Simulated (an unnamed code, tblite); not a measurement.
# The cluster In3N4−: removing an electron

Aim: the energy of removing an electron for the cluster In3N4−, by energy differences, and how well orbital energies stand in for it.

Computed with the unnamed code, Gaussian basis. Level: as each input shows.

Plan: charge 0 doublet, at the geometry of the singlet (PBE0-D4/def2-TZVPD, PBE-D4/def2-TZVPD, r2SCAN-D4/def2-TZVPD); the starting singlet's energies come from earlier runs.

4 further runs of the same task are left out: 4 set aside as unsound or not needed.

### Step 1. The relaxed structure

The geometry is that of the singlet, from an earlier relaxation (B3LYP-D4/def2-SVPD). At that level it is the lowest of the isomers that a small search found.

7 atoms, charge -1, spin multiplicity 1.

Atoms are counted from 1 here; the program's logs count them from 0.

Bond lengths: In1–N6 2.307 Å, In1–N7 2.307 Å, In2–N5 2.307 Å, In2–N7 2.307 Å, In3–N5 2.307 Å, In3–N6 2.307 Å, N4–N5 1.328 Å, N4–N6 1.328 Å, N4–N7 1.328 Å. Angles: N6–In1–N7 59.8°, N5–In2–N7 59.8°, N5–In3–N6 59.8°, N5–N4–N6 120.0°, N5–N4–N7 120.0°, N6–N4–N7 120.0°, In2–N5–In3 179.6°, In2–N5–N4 90.1°, In3–N5–N4 90.1°, In1–N6–In3 179.6°, In1–N6–N4 90.1°, In3–N6–N4 90.1°, In1–N7–In2 179.6°, In1–N7–N4 90.1°, In2–N7–N4 90.1°.

In takes a core potential in the def2 sets. No spin-orbit coupling is included. The ion is computed in the gas phase, without counter-ions or solvent.

### Step 2. Charge 0 doublet at the fixed geometry, PBE0-D4/def2-TZVPD

Input file in.yaml:

```yaml
crystal:
  periodic: [false, false, false]
  atoms:
    - {symbol: In, position_ang: [-0.310665, -1.818808, 1.921143]}
    - {symbol: In, position_ang: [-1.570693, -0.053098, -2.150900]}
    - {symbol: In, position_ang: [1.887783, 1.865839, 0.225348]}
    - {symbol: N, position_ang: [-0.001456, 0.001412, 0.000976]}
    - {symbol: N, position_ang: [0.154266, 0.907141, -0.957206]}
    - {symbol: N, position_ang: [0.782275, 0.026959, 1.072469]}
    - {symbol: N, position_ang: [-0.941501, -0.929445, -0.111829]}
basis:
  gaussian: {orbitals: def2-TZVPD}
magnetization: {spin_polarized: true, initial_magnetization: 1}
hamiltonian: {xc: pbe0, dispersion: d4}
scf: {omitted_lower_state_checks: [starts]}
output: {orbitals: {seedname: orbitals}}
```

Launch:

```console
> dft run in.yaml --threads 4 --pin off --events-out ev --progress --plain --max-ram 8704MiB
```

Standard output:

```text
Functional definition: PBE0
  name "PBE0"
  cite "Adamo & Barone, J. Chem. Phys. 110, 6158 (1999) doi:10.1063/1.478522"
  cite "Perdew, Burke & Ernzerhof, Phys. Rev. Lett. 77, 3865 (1996) doi:10.1103/PhysRevLett.77.3865"
  parent pbe
  parameter a = 0.25
  parameter kappa = 0.804
  parameter beta = 0.06672455060314922
  exchange = (1 - a)*pbe_x(kappa = kappa, mu = beta*pi^2/3) + a*exact_x
  correlation = pbe_c(beta = beta)
these checks for a lower state are left out or cut short: starts
2255 factors; their error is unknown
mean field evaluation 1: about -21457.5624 eV, gradient 6.0e1 eV
mean field evaluation 2: about -21218.9909 eV, gradient 1.9e2 eV
mean field evaluation 4: about -21472.1875 eV, gradient 2.7e1 eV
mean field evaluation 8: about -21475.1149 eV, gradient 7.7e-1 eV
mean field evaluation 16: about -21475.1161 eV, gradient 2.7e0 eV
mean field -21475.31735266 eV, -789.2033562172 hartree, gradient 4.4e-6 eV, S^2 0.767993; 0 other end points of the search recorded, 0 dependent functions left out
reference -21475.31739673 eV, -789.2033578370 hartree; 46, 45 occupied and 270, 271 virtual orbitals, 2255 factors
Total energy: -21475.65447129 eV, -789.2157450985 hartree
Checks for a lower state left out: starts
```

Wall time 62 s (4 threads of Arm Neoverse V2, shared host); peak memory 2.9 GiB.

Report: HOMO -5.30 eV, LUMO -4.19 eV (over both spins); ⟨S²⟩ 0.768 (pure: 0.75).

### Step 3. Charge 0 doublet at the fixed geometry, PBE-D4/def2-TZVPD

start.molden holds the orbitals of an earlier run on this state, given as this run's starting guess.

Edit in.yaml of step 2 so:

```diff
@@ -11,5 +11,5 @@
 basis:
-  gaussian: {orbitals: def2-TZVPD}
+  gaussian: {orbitals: def2-TZVPD, initial_orbitals: start.molden}
 magnetization: {spin_polarized: true, initial_magnetization: 1}
-hamiltonian: {xc: pbe0, dispersion: d4}
+hamiltonian: {xc: pbe, dispersion: d4}
 scf: {omitted_lower_state_checks: [starts]}
```

Same command.

Standard output:

```text
Functional definition: PBE
  name "PBE"
  cite "Perdew, Burke & Ernzerhof, Phys. Rev. Lett. 77, 3865 (1996) doi:10.1103/PhysRevLett.77.3865"
  parent pbe
  parameter kappa = 0.804
  parameter beta = 0.06672455060314922
  exchange = pbe_x(kappa = kappa, mu = beta*pi^2/3)
  correlation = pbe_c(beta = beta)
these checks for a lower state are left out or cut short: starts
2009 factors; their error is unknown
mean field evaluation 1: about -21476.3562 eV, gradient 8.1e0 eV
mean field evaluation 2: about -21476.5991 eV, gradient 3.5e-1 eV
mean field evaluation 4: about -21476.6251 eV, gradient 6.4e-1 eV
mean field evaluation 8: about -21476.6535 eV, gradient 7.9e-2 eV
mean field evaluation 16: about -21476.6709 eV, gradient 4.2e-3 eV
mean field -21476.67087635 eV, -789.2530972953 hartree, gradient 1.9e-6 eV, S^2 0.752965; 0 other end points of the search recorded, 0 dependent functions left out
reference -21476.67093349 eV, -789.2530993954 hartree; 46, 45 occupied and 270, 271 virtual orbitals, 2009 factors
Total energy: -21477.06200339 eV, -789.2674709491 hartree
Checks for a lower state left out: starts
```

Wall time 32 s (4 threads of Arm Neoverse V2, shared host); peak memory 1.6 GiB.

Report: HOMO -4.56 eV, LUMO -4.75 eV (over both spins; with the spin held, an empty level of the minority spin lies below the top filled one); ⟨S²⟩ 0.753 (pure: 0.75).

### Step 4. Charge 0 doublet at the fixed geometry, r2SCAN-D4/def2-TZVPD

Edit in.yaml of step 3 so:

```diff
@@ -13,3 +13,3 @@
 magnetization: {spin_polarized: true, initial_magnetization: 1}
-hamiltonian: {xc: pbe, dispersion: d4}
+hamiltonian: {xc: r2scan, dispersion: d4}
 scf: {omitted_lower_state_checks: [starts]}
```

The command is unchanged.

Standard output, shortened:

```text
Functional definition: r2SCAN
  name "r2SCAN"
  cite "Furness, Kaplan, Ning, Perdew & Sun, J. Phys. Chem. Lett. 11, 8208 (2020) doi:10.1021/acs.jpclett.0c02405"
  cite "Furness, Kaplan, Ning, Perdew & Sun, J. Phys. Chem. Lett. 11, 9248 (2020) doi:10.1021/acs.jpclett.0c03077"
  parent r2scan
[...]
2009 factors; their error is unknown
[...]
mean field -21485.10855157 eV, -789.5631761404 hartree, gradient 1.0e-5 eV, S^2 0.757976; 0 other end points of the search recorded, 0 dependent functions left out
reference -21485.10858955 eV, -789.5631775365 hartree; 46, 45 occupied and 270, 271 virtual orbitals, 2009 factors
Total energy: -21485.19078425 eV, -789.5661981357 hartree
Checks for a lower state left out: starts
```

Run time: 1.9 min. Hardware: 4 threads of Arm Neoverse V2, shared host; peak memory 1.7 GiB.

From the report: HOMO -4.69 eV, LUMO -4.76 eV (over both spins; with the spin held, an empty level of the minority spin lies below the top filled one); ⟨S²⟩ 0.758 (pure: 0.75).

### Step 5. Vertical ionisation energy

Charged state less starting state, singlet to doublet; the starting state's energies are those of its earlier runs.

```csv
level,vertical ionisation energy (eV),time
PBE-D4/def2-TZVPD,+2.78,36 s
r2SCAN-D4/def2-TZVPD,+2.86,2.1 min
PBE0-D4/def2-TZVPD,+2.93,74 s
```

Times add the two runs; a level without a time comes out of a correlated run.

Beside −ε(HOMO) of the starting state:

```csv
level,−ε(HOMO) (eV),by difference (eV),mismatch (eV)
PBE-D4/def2-TZVPD,0.80,2.78,-1.97
r2SCAN-D4/def2-TZVPD,0.97,2.86,-1.89
PBE0-D4/def2-TZVPD,1.62,2.93,-1.30
```

### Step 6. What came out

| quantity | value |
| --- | --- |
| vertical ionisation energy, functionals in def2-TZVPD | 2.78 (PBE-D4) to 2.93 eV (PBE0-D4) |

What this shows: The vertical ionisation energy spans 2.78 to 2.93 eV over the functionals. −ε(HOMO) misses the level's own difference by -1.30 eV at best (PBE0-D4) and -1.97 eV at worst (PBE-D4).
